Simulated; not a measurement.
**VBiO4 (Clinobisvanite): elastic constants**

Aim: for VBiO4 (Clinobisvanite), relax the cell, tighten the relaxation for response calculations and compute the elastic constants.

Computed with an electronic-structure code (DFT PBE+U, scalar-relativistic, plane waves, PAW, unless a step's input says otherwise).

**1. The starting structure**

Symmetry: C2/c, No. 15, monoclinic system. The conventional cell has a = 7.247 Å, b = 11.697 Å, c = 5.090 Å, α = 90.00°, β = 134.22°, γ = 90.00°. Around V (site symmetry 2) lie 4 O at 1.69 to 1.77 Å. Bi (site symmetry 2) has 8 O at 2.35 to 2.63 Å as nearest neighbours. O (site symmetry 1) is surrounded by 1 V at 1.77 Å and 2 Bi at 2.35 to 2.37 Å. O (site symmetry 1) has 1 V at 1.69 Å as nearest neighbours.

Coordinates:

```xyz
12
Lattice="3.6236 -5.8486 0.0000 3.6236 5.8486 0.0000 -3.5500 0.0000 3.6474" Properties=species:S:1:pos:R:3 pbc="T T T"
V     0.9611   -4.3280    2.7355
V     2.7361    4.3280    0.9118
Bi    0.9611    1.5616    2.7355
Bi    2.7361   -1.5616    0.9118
O     2.4175   -3.4132    2.3300
O    -0.4954   -3.4132    3.1411
O     1.2796    3.4132    1.3174
O     4.1926    3.4132    0.5063
O     2.3896   -0.5930    3.2082
O    -0.4675   -0.5930    2.2628
O     1.3076    0.5930    0.4391
O     4.1646    0.5930    1.3846
```

Source of the structure: the Crystallography Open Database.

**2. Quick check of gap, pressure and forces**

File input.yaml:

```yaml
crystal:
  lattice:
    - [3.6235830947, -5.8486, 0.0]
    - [3.6235830947, 5.8486, 0.0]
    - [-3.5500110127, 0.0, 3.6473943918]
  atoms:
    - { symbol: V, position: [0.87, 0.13, 0.75], spin: 2.0 }
    - { symbol: V, position: [0.13, 0.87, 0.25], spin: 2.0 }
    - { symbol: Bi, position: [0.3665, 0.6335, 0.75] }
    - { symbol: Bi, position: [0.6335, 0.3665, 0.25] }
    - { symbol: O, position: [0.9383, 0.3547, 0.6388] }
    - { symbol: O, position: [0.6453, 0.0617, 0.8612] }
    - { symbol: O, position: [0.0617, 0.6453, 0.3612] }
    - { symbol: O, position: [0.3547, 0.9383, 0.1388] }
    - { symbol: O, position: [0.8113, 0.7099, 0.8796] }
    - { symbol: O, position: [0.2901, 0.1887, 0.6204] }
    - { symbol: O, position: [0.1887, 0.2901, 0.1204] }
    - { symbol: O, position: [0.7099, 0.8113, 0.3796] }
basis:
  ecutwfc: 420
kpoints:
  mp_grid: { grid: [4, 4, 6] }
hamiltonian:
  xc: pbe
  hubbard: { sites: [{ species: V, l: d, u_eff: 3.25 }] }
scf:
  occupations: { method: gaussian, width: 0.1 }
  lower_state_search: "off"
output:
  forces: true
  stress: true
  eigenvalues: true
  populations: true
magnetization:
  spin_polarized: true
```

The run is started by

```
$ dft run input.yaml --threads 8 --pin off --max-ram 22528MiB --backend cpu --events-out ev --progress --plain --runs-dir out
```

Output (excerpt; [...] marks lines left out):

```text
Warning: RAYON_NUM_THREADS=8 ignored (pool sized by the plan → 8); use --threads N
V: projections on atomic orbitals take those of the free atom [Ne] 3s2 3p6 3d3 4s2, of charge +0.00 (hamiltonian.pseudopotentials.projection_atoms); the dataset's partial waves leave at most 5.8e-7 of an orbital's norm unspanned inside its sphere
Bi: projections on atomic orbitals take those of the free atom [Xe 4f14] 5d10 6s2 6p3, of charge +0.00 (hamiltonian.pseudopotentials.projection_atoms); the dataset's partial waves leave at most 4.7e-5 of an orbital's norm unspanned inside its sphere
O: projections on atomic orbitals take those of the free atom [He] 2s2 2p4, of charge +0.00 (hamiltonian.pseudopotentials.projection_atoms); the dataset's partial waves leave at most 1.9e-8 of an orbital's norm unspanned inside its sphere
[...]
Pseudopotentials: kind: paw
[...]
WARN: the starting moments were not kept: the SCF closed with an absolute magnetisation of 1.1e-5 μB, where they sum to 4 μB in size (2 sites). That is at most 0.1 of that sum. Measured as dr2_m measures the in/out step, that magnetisation stands 1.7e-11 eV from none, at or under the [...]
  atom   7  O     -0.04096464    -0.04702305    -0.01587080
  atom   8  O      0.04096464    -0.04702305     0.01587080
[...]
--- Stress (GPa, compression-positive) ---
        4.616117       0.000000       0.242268
        0.000000       4.366407      -0.000000
        0.242268      -0.000000       4.654988
  P = ⅓ Tr σ = 4.5458 GPa (45.458 kbar)
--- Band table (eV; the first three rows and the last of 68) ---
[...]
Occupation matrices written to <dir>
--- Löwdin populations: 12 sites ---
  site symbol       q [e]    m [muB]
     0      V     11.5773     0.0000
     1      V     11.5773     0.0000
     2     Bi     13.4450    -0.0000
     3     Bi     13.4450    -0.0000
     4      O      6.7313     0.0000
     5      O      6.7313     0.0000
     6      O      6.7313     0.0000
     7      O      6.7313     0.0000
     8      O      6.6536    -0.0000
     9      O      6.6536    -0.0000
    10      O      6.6536    -0.0000
    11      O      6.6536    -0.0000
  spilling = 0.003998 (of n_electrons = 104.000000)
```

It took 10 s on 8 threads of an x86-64 CPU, shared host; peak memory 1.3 GiB.

Site by site:

| atom | Löwdin electrons |
| --- | --- |
| V1 | 11.58 |
| V2 | 11.58 |
| Bi3 | 13.45 |
| Bi4 | 13.45 |
| O5 | 6.73 |
| O6 | 6.73 |
| O7 | 6.73 |
| O8 | 6.73 |
| O9 | 6.65 |
| O10 | 6.65 |
| O11 | 6.65 |
| O12 | 6.65 |

The Löwdin counts miss 0.42 of the 104 electrons, which the atomic orbitals do not span, so they are no charges.

From the probe: pressure 4.5 GPa, largest force 0.38 eV/Å, gap on this mesh 2.38 eV. By this gap the next run takes a mesh of 6×6×8 and a smearing of 0.02 eV.

**3. The relaxation**

input.yaml, as its differences from that of step 2:

```diff
@@ -6,4 +6,4 @@
   atoms:
-    - { symbol: V, position: [0.87, 0.13, 0.75], spin: 2.0 }
-    - { symbol: V, position: [0.13, 0.87, 0.25], spin: 2.0 }
+    - { symbol: V, position: [0.87, 0.13, 0.75] }
+    - { symbol: V, position: [0.13, 0.87, 0.25] }
     - { symbol: Bi, position: [0.3665, 0.6335, 0.75] }
@@ -21,3 +21,3 @@
 kpoints:
-  mp_grid: { grid: [4, 4, 6] }
+  mp_grid: { grid: [6, 6, 8] }
 hamiltonian:
@@ -26,4 +26,3 @@
 scf:
-  occupations: { method: gaussian, width: 0.1 }
-  lower_state_search: "off"
+  occupations: { method: gaussian, width: 0.02 }
 output:
@@ -32,4 +31,6 @@
   eigenvalues: true
-  populations: true
-magnetization:
-  spin_polarized: true
+relax:
+  adjacent_minimum: "off"
+  f_tol: 0.005
+  max_steps: 80
+  cell: { stress_tol: 0.05 }
```

The run is started by

```
$ dft run input.yaml --threads 8 --pin off --max-ram 22528MiB --backend cpu --events-out ev --progress --plain --runs-dir out
```

Output:

```text
Warning: RAYON_NUM_THREADS=8 ignored (pool sized by the plan → 8); use --threads N
V: projections on atomic orbitals take those of the free atom [Ne] 3s2 3p6 3d3 4s2, of charge +0.00 (hamiltonian.pseudopotentials.projection_atoms); the dataset's partial waves leave at most 5.8e-7 of an orbital's norm unspanned inside its sphere
Bi: projections on atomic orbitals take those of the free atom [Xe 4f14] 5d10 6s2 6p3, of charge +0.00 (hamiltonian.pseudopotentials.projection_atoms); the dataset's partial waves leave at most 4.7e-5 of an orbital's norm unspanned inside its sphere
O: projections on atomic orbitals take those of the free atom [He] 2s2 2p4, of charge +0.00 (hamiltonian.pseudopotentials.projection_atoms); the dataset's partial waves leave at most 1.9e-8 of an orbital's norm unspanned inside its sphere
Engine: dft, x86_64-unknown-linux-gnu
[... 1 set-up line as earlier in the session ...]
Pseudopotential: V, paw, valence charge 13, recommended cutoff 420 eV (normal), V.paw
Pseudopotential: Bi, paw, valence charge 15, recommended cutoff 420 eV (normal), Bi.paw
Pseudopotential: O, paw, valence charge 6, recommended cutoff 420 eV (normal), O.paw
Functional definition: PBE
  parameter kappa = 0.804
  parameter beta = 0.06672455060314922
  exchange = pbe_x(kappa = kappa, mu = beta*pi^2/3)
  correlation = pbe_c(beta = beta)
Crystal: 12 atoms, lattice volume = 154.598 Å³
Basis set: ecut = 420 eV, 3041 PW (Γ), exchange–correlation on 96×96×72 points (8 copies of the dense FFT grid, shifted against one another)
Bands: 64, of which v1, the nominal top of the filled ones, is band 52 counted from 1 (51 counted from 0)
Symmetry: 4 space group operations
Space group: C2/c (ITA 15), of the structure as read, at distance tolerance 5.4e-5 Å
k-points: 89 of 288
Non-local potential: V, projectors of the file, l = 0: 3, l = 1: 2, l = 2: 3, l = 3: 1
Non-local potential: Bi, projectors of the file, l = 0: 2, l = 1: 2, l = 2: 2, l = 3: 2
Non-local potential: O, projectors of the file, l = 0: 2, l = 1: 2, l = 2: 1
PAW form: soft (Blöchl's): semilocal exchange-correlation on the pseudo side does not see the compensation charge
PAW one-centre angular grid: V, 590 points (default); XC on 64 Gauss nodes
PAW one-centre angular grid: Bi, 590 points (default); XC on 64 Gauss nodes
PAW one-centre angular grid: O, 110 points (default); XC on 64 Gauss nodes
Initial density: superposition of atomic densities (chi_scale 0.1, normalization cell, long waves of neutral atoms under a Hubbard term (reshape's long-wave potential 0.03 eV rms, cloud 2.19 Å wide))
Initial wavefunctions: pseudopotential atomic-orbital guess
Functional: x = pbe(κ = 0.804, μ = 0.2195149727645171), c = pbe(β = 0.06672455060314922)
SCF iter   1: F=—  HF=-35156.338375 eV  |F-HF|=—  |Δ(HF+E_count)|=         —  Δρ=6.83e-2  dr2=1.10e1  ethr=3.10e-3  ⟨swp⟩=6.0  Hψ=18816  notcnv=0  defer=1
preconditioner: auto → Resta (q_TF=auto, 2.554 Å⁻¹)  ε∞=5.2  [insulator: Δε(μ)=1.834 eV  Ē_g=13.609 eV  σ=0.020 eV  W_gap=1.00  n_scr=36 (ndim 8)  ℏωp=28.0 eV  f_vac=0.000  D(μ)=0.00/eV (n_scr^D=0)  ε∞_Penn≈5.2]
SCF iter   2: F=—  HF=-35154.239272 eV  |F-HF|=—  |Δ(HF+E_count)|=    2.10e0  Δρ=4.27e-2  dr2=2.42e0  ethr=3.10e-3  ⟨swp⟩=2.5  Hψ=9664  notcnv=0  defer=643
SCF iter   3: F=—  HF=-35154.162967 eV  |F-HF|=—  |Δ(HF+E_count)|=   7.63e-2  Δρ=3.95e-2  dr2=2.74e0  ethr=2.33e-3  ⟨swp⟩=2.3  Hψ=10785  notcnv=0  defer=646
SCF iter   4: F=—  HF=-35153.911370 eV  |F-HF|=—  |Δ(HF+E_count)|=   2.52e-1  Δρ=1.28e-2  dr2=2.14e-1  ethr=2.33e-3  ⟨swp⟩=2.1  Hψ=7302  notcnv=0  defer=640
SCF iter   5: F=—  HF=-35153.933176 eV  |F-HF|=—  |Δ(HF+E_count)|=   2.18e-2  Δρ=3.92e-3  dr2=2.32e-2  ethr=2.05e-4  ⟨swp⟩=2.0  Hψ=7481  notcnv=0  defer=638
SCF iter   6: F=—  HF=-35153.939388 eV  |F-HF|=—  |Δ(HF+E_count)|=   6.21e-3  Δρ=1.97e-3  dr2=6.46e-3  ethr=2.23e-5  ⟨swp⟩=2.0  Hψ=7638  notcnv=0  defer=638
SCF iter   7: F=—  HF=-35153.940822 eV  |F-HF|=—  |Δ(HF+E_count)|=   1.43e-3  Δρ=6.08e-4  dr2=6.74e-4  ethr=6.21e-6  ⟨swp⟩=2.2  Hψ=7927  notcnv=0  defer=629
SCF iter   8: F=—  HF=-35153.941360 eV  |F-HF|=—  |Δ(HF+E_count)|=   5.38e-4  Δρ=1.32e-4  dr2=3.48e-5  ethr=6.48e-7  ⟨swp⟩=2.1  Hψ=7402  notcnv=0  defer=625
SCF iter   9: F=—  HF=-35153.941351 eV  |F-HF|=—  |Δ(HF+E_count)|=   9.66e-6  Δρ=9.68e-5  dr2=1.73e-5  ethr=3.35e-8  ⟨swp⟩=2.7  Hψ=9899  notcnv=0  defer=625
SCF iter  10: F=—  HF=-35153.941352 eV  |F-HF|=—  |Δ(HF+E_count)|=   1.40e-6  Δρ=1.88e-5  dr2=6.37e-7  ethr=1.67e-8  ⟨swp⟩=2.0  Hψ=6359  notcnv=0  defer=625
SCF iter  11: F=-35153.941352 eV  HF=-35153.941352 eV  |F-HF|=2.86e-8  |Δ(HF+E_count)|=   3.02e-7  Δρ=7.24e-6  dr2=6.50e-8  ethr=9.62e-11  ⟨swp⟩=11.2  Hψ=27750  notcnv=0
SCF 1 converged in 11 iterations: F = -35153.941352 eV  dr2 = 6.50e-8
relax step   1: F+E_penalty+E_count = -35153.94135224 eV  Δ(F+E_penalty+E_count) = +0.000e0 eV  max|allowed force component| = 3.291e-1 eV/Å  Δτ_max = 0.0000 Å  P = +4.545 GPa  Ω = 154.598 Å³  (11 SCF iters, dr2 threshold 1.00e-7 eV, accepted)
[... from here on, the SCF cycles and remarks between the steps are left out ...]
relax step   2: F+E_penalty+E_count = -35153.93183118 eV  Δ(F+E_penalty+E_count) = +9.521e-3 eV  max|allowed force component| = 3.349e-1 eV/Å  Δτ_max = 0.0262 Å  P = -1.636 GPa  Ω = 162.123 Å³  energy of the carried Pulay correction = -2.865e-2 eV  (8 SCF iters, dr2 threshold 1.20e-6 eV, accepted)
relax step   3: F+E_penalty+E_count = -35153.98348090 eV  Δ(F+E_penalty+E_count) = -5.165e-2 eV  max|allowed force component| = 1.743e-1 eV/Å  Δτ_max = 0.0253 Å  P = +0.081 GPa  Ω = 159.027 Å³  energy of the carried Pulay correction = -1.703e-2 eV  (7 SCF iters, dr2 threshold 1.20e-6 eV, accepted)
relax step   4: F+E_penalty+E_count = -35154.00712403 eV  Δ(F+E_penalty+E_count) = -2.364e-2 eV  max|allowed force component| = 1.897e-1 eV/Å  Δτ_max = 0.0648 Å  P = -0.569 GPa  Ω = 158.062 Å³  energy of the carried Pulay correction = -1.336e-2 eV  (7 SCF iters, dr2 threshold 1.20e-6 eV, accepted)
relax step   5: F+E_penalty+E_count = -35154.01380026 eV  Δ(F+E_penalty+E_count) = -6.676e-3 eV  max|allowed force component| = 1.874e-1 eV/Å  Δτ_max = 0.0226 Å  P = -0.251 GPa  Ω = 157.619 Å³  energy of the carried Pulay correction = -1.167e-2 eV  (7 SCF iters, dr2 threshold 1.20e-6 eV, accepted)
relax step   6: F+E_penalty+E_count = -35154.01735098 eV  Δ(F+E_penalty+E_count) = -3.551e-3 eV  max|allowed force component| = 1.830e-1 eV/Å  Δτ_max = 0.0154 Å  P = +0.423 GPa  Ω = 156.947 Å³  energy of the carried Pulay correction = -9.092e-3 eV  (7 SCF iters, dr2 threshold 1.20e-6 eV, accepted)
relax step   7: F+E_penalty+E_count = -35154.01796140 eV  Δ(F+E_penalty+E_count) = -6.104e-4 eV  max|allowed force component| = 3.237e-3 eV/Å  Δτ_max = 0.0033 Å  P = +0.009 GPa  Ω = 157.277 Å³  energy of the carried Pulay correction = -1.036e-2 eV  (6 SCF iters, dr2 threshold 1.20e-6 eV, accepted)
relax step   8: F+E_penalty+E_count = -35154.03022012 eV  Δ(F+E_penalty+E_count) = -1.226e-2 eV  max|allowed force component| = 3.536e-3 eV/Å  Δτ_max = 0.0000 Å  P = +0.136 GPa  Ω = 157.277 Å³  stress off target by 2.21e-1 GPa  SCF on the basis re-selected at this cell (its energy is not comparable with the rows above)  (8 SCF iters)
relax step   9: F+E_penalty+E_count = -35154.02976879 eV  Δ(F+E_penalty+E_count) = +4.513e-4 eV  max|allowed force component| = 1.306e-3 eV/Å  Δτ_max = 0.0029 Å  P = +0.002 GPa  Ω = 157.446 Å³  energy of the carried Pulay correction = -6.416e-4 eV  (6 SCF iters, dr2 threshold 1.22e-7 eV, accepted)
relax step  10: F+E_penalty+E_count = -35154.03048019 eV  Δ(F+E_penalty+E_count) = -7.114e-4 eV  max|allowed force component| = 1.328e-3 eV/Å  Δτ_max = 0.0000 Å  P = +0.006 GPa  Ω = 157.446 Å³  stress off target by 1.73e-2 GPa  SCF on the basis re-selected at this cell (its energy is not comparable with the rows above)  (7 SCF iters)
basis re-selected at this cell: Δ(F+E_penalty+E_count) = -7.114e-4 eV, ΔP = +0.004 GPa vs the last step (what re-selecting the basis moved, of the pressure what is left beyond the Pulay correction that the steps carried, after the strain that the cell walked since its last selection, with what the two solves' SCF thresholds leave and, on support functions, any second-order correction that the steps lacked; it is no measure of the basis error at this ecutwfc). This SCF's stress stands 1.73e-2 GPa from its target on what of the cell is left free (relax.cell.stress_tol is 5.00e-2 GPa) and its largest allowed force component is 1.33e-3 eV/Å (relax.f_tol is 5.00e-3 eV/Å): within both
SCF converged after 7 iterations
Free energy (F): -35154.030480 eV
Harris-Foulkes:  -35154.030480 eV  (|F-HF|=8.73e-11)
Internal energy: -35154.030480 eV  (E = F + TS)
E sigma→0 (E₀):  -35154.030480 eV
Fermi energy:    9.482757 eV
--- Per-component energies (eV) ---
  E_band       = -722.049451
  E_kinetic    = 2666.361406
  E_local      = -8089.609854  (includes V_loc(G=0)·N_el)
  E_nonlocal   = 1409.336074
  E_hartree    = 2950.024409
  E_xc         = -1154.999623
  E_vxc        = -1372.822367  (∫ρ·V_xc dr)
  E_hubbard    = 7.061837  (on-site DFT+U / exact-exchange correction)
  E_vhub       = 3.674903  (the Hubbard potential's part of the band-sum identity)
  E_paw        = -24805.766680  (= ΣΔE_a)
  E_vpaw       = -1239.057368  (= ΣTr[D̂ρ^β])
  E_aug_tail   = 0.018881  (compensation charges beyond the density's cutoff)
  E_ewald      = -8136.456931
  E_smearing   = -0.000000  (= −TS)
  E_closure    = 0.000000  (closes the sum)
  Σ components = -35154.030480   (vs F -35154.030480, Δ=0.00e0)
--- Forces (eV/Å), atoms counted from 1 ---
  atom   1  V      0.00000000     0.00030811     0.00000000
  atom   2  V      0.00000000    -0.00030811     0.00000000
  atom   3  Bi     0.00000000    -0.00065171     0.00000000
  atom   4  Bi     0.00000000     0.00065171     0.00000000
  atom   5  O      0.00036591     0.00124515     0.00042002
  atom   6  O     -0.00036591     0.00124515    -0.00042002
  atom   7  O     -0.00036591    -0.00124515    -0.00042002
  atom   8  O      0.00036591    -0.00124515     0.00042002
  atom   9  O      0.00009180     0.00132776    -0.00056743
  atom  10  O     -0.00009180     0.00132776     0.00056743
  atom  11  O     -0.00009180    -0.00132776     0.00056743
  atom  12  O      0.00009180    -0.00132776    -0.00056743
  max |Σ_I F_I| component: 8.67e-19 eV/Å
--- Stress (GPa, compression-positive) ---
        0.010655       0.000000      -0.012333
        0.000000       0.013876       0.000000
       -0.012333       0.000000      -0.005457
  P = ⅓ Tr σ = 0.0064 GPa (0.064 kbar)
--- Band table (eV; the first three rows and the last of 89) ---
  k-point 0: bands = ["-56.4568", "-56.4562", "-30.3488", "-30.3467", "-30.3466", "-30.3449", "-30.3447", "-30.3398", "-13.7188", "-13.6791", "-13.6787", "-13.6715", "-13.6685", "-13.6623", "-13.6575", "-13.6549", "-13.6541", "-13.6324", "-9.5752", "-8.4997", "-8.1697", "-8.1669", "-8.1587", "-7.9862", "-7.9816", "-7.9567", "-1.3254", "-0.5274", "3.2066", "3.7870", "3.7919", "3.9161", "4.5735", "4.8926", "4.8960", "5.1498", "5.1897", "5.5702", "5.5775", "5.6871", "6.1715", "6.1854", "6.3532", "6.3585", "6.6261", "6.6302", "6.6330", "6.8517", "7.4335", "7.7201", "7.7214", "7.9102", "10.8450", "11.2712", "11.5927", "11.7601", "12.3951", "12.4174", "12.4201", "12.5230", "12.5338", "12.5346", "13.6159", "13.6250"]
[... 3 lines left out ...]
Occupation matrices written to <dir>
--- Relaxed structure (8 steps of the walk, 8 accepted, 2 SCFs on fresh bases) ---
  F+E_penalty+E_count = -35154.03048019 eV   max|allowed force component| = 1.328e-3 eV/Å   (the final SCF, on the basis selected at the relaxed cell)
  cell:  # Å, volume = 157.4463 Å³
    - [3.6569291648826767, -5.884509064578055, -0.03595070001698359]
    - [3.6569291648826767, 5.884509064578055, -0.03595070001698359]
    - [-3.618866974183797, 1.3061692526049156e-18, 3.693845001994354]
  atoms:
    - { symbol: V, position: [0.8749792973202284, 0.12502070267977153, 0.7499999999999999] }
    - { symbol: V, position: [0.1250207026797715, 0.8749792973202283, 0.24999999999999994] }
    - { symbol: Bi, position: [0.3749153634914453, 0.6250846365085545, 0.7499999999999999] }
    - { symbol: Bi, position: [0.6250846365085546, 0.3749153634914452, 0.24999999999999994] }
    - { symbol: O, position: [0.9363142322725373, 0.3427628456548756, 0.6404941411076424] }
    - { symbol: O, position: [0.6572371543451242, 0.0636857677274626, 0.8595058588923571] }
    - { symbol: O, position: [0.0636857677274626, 0.6572371543451242, 0.3595058588923574] }
    - { symbol: O, position: [0.3427628456548756, 0.9363142322725372, 0.14049414110764247] }
    - { symbol: O, position: [0.7980210199261175, 0.7042938836560635, 0.8617130050420109] }
    - { symbol: O, position: [0.29570611634393634, 0.20197898007388237, 0.6382869949579887] }
    - { symbol: O, position: [0.20197898007388249, 0.29570611634393645, 0.13828699495798905] }
    - { symbol: O, position: [0.7042938836560632, 0.7980210199261172, 0.36171300504201076] }
```

Wall time 67 s (8 threads of an x86-64 CPU, shared host); peak memory 1.8 GiB.

Relaxation path:

```
step  E - E(step 1) (eV/cell)  largest force component (eV/Å)  pressure (GPa)  volume (Å³)
   1                   0.0000                          0.3291            4.54       154.60
   2                   0.0095                          0.3349           -1.64       162.12
   3                  -0.0421                          0.1743            0.08       159.03
   4                  -0.0658                          0.1897           -0.57       158.06
   5                  -0.0724                          0.1874           -0.25       157.62
   6                  -0.0760                          0.1830            0.42       156.95
   7                  -0.0766                          0.0032            0.01       157.28
   8                  -0.0889                          0.0035            0.14       157.28
   9                  -0.0884                          0.0013            0.00       157.45
  10                  -0.0891                          0.0013            0.01       157.45
```

Step 1 is the start. Steps 8, 10 each repeat the geometry before them on a plane-wave basis chosen anew, so the energy can jump there without any move. The walk judges its steps with a correction for the finite basis (Pulay term) that this column leaves out, so accepted steps can climb here and lower ones be refused.

Lengths and angles in the start's conventional setting:

|  | before | after | change |
| --- | --- | --- | --- |
| a (Å) | 7.247 | 7.314 | +0.9 % |
| b (Å) | 11.697 | 11.769 | +0.6 % |
| c (Å) | 5.090 | 5.171 | +1.6 % |
| β (°) | 134.22 | 134.98 | +0.6 % |
| volume (Å³/atom) | 12.88 | 13.12 | +1.8 % |
| shortest distance (Å) | 1.692 | 1.739 | +2.8 % |
| space group (0.01 Å) | C2/c | I4_1/a | changed |

The run keeps the 4 symmetry operations of the start, so it could not have lowered the symmetry.

[end of part 1 of 3]
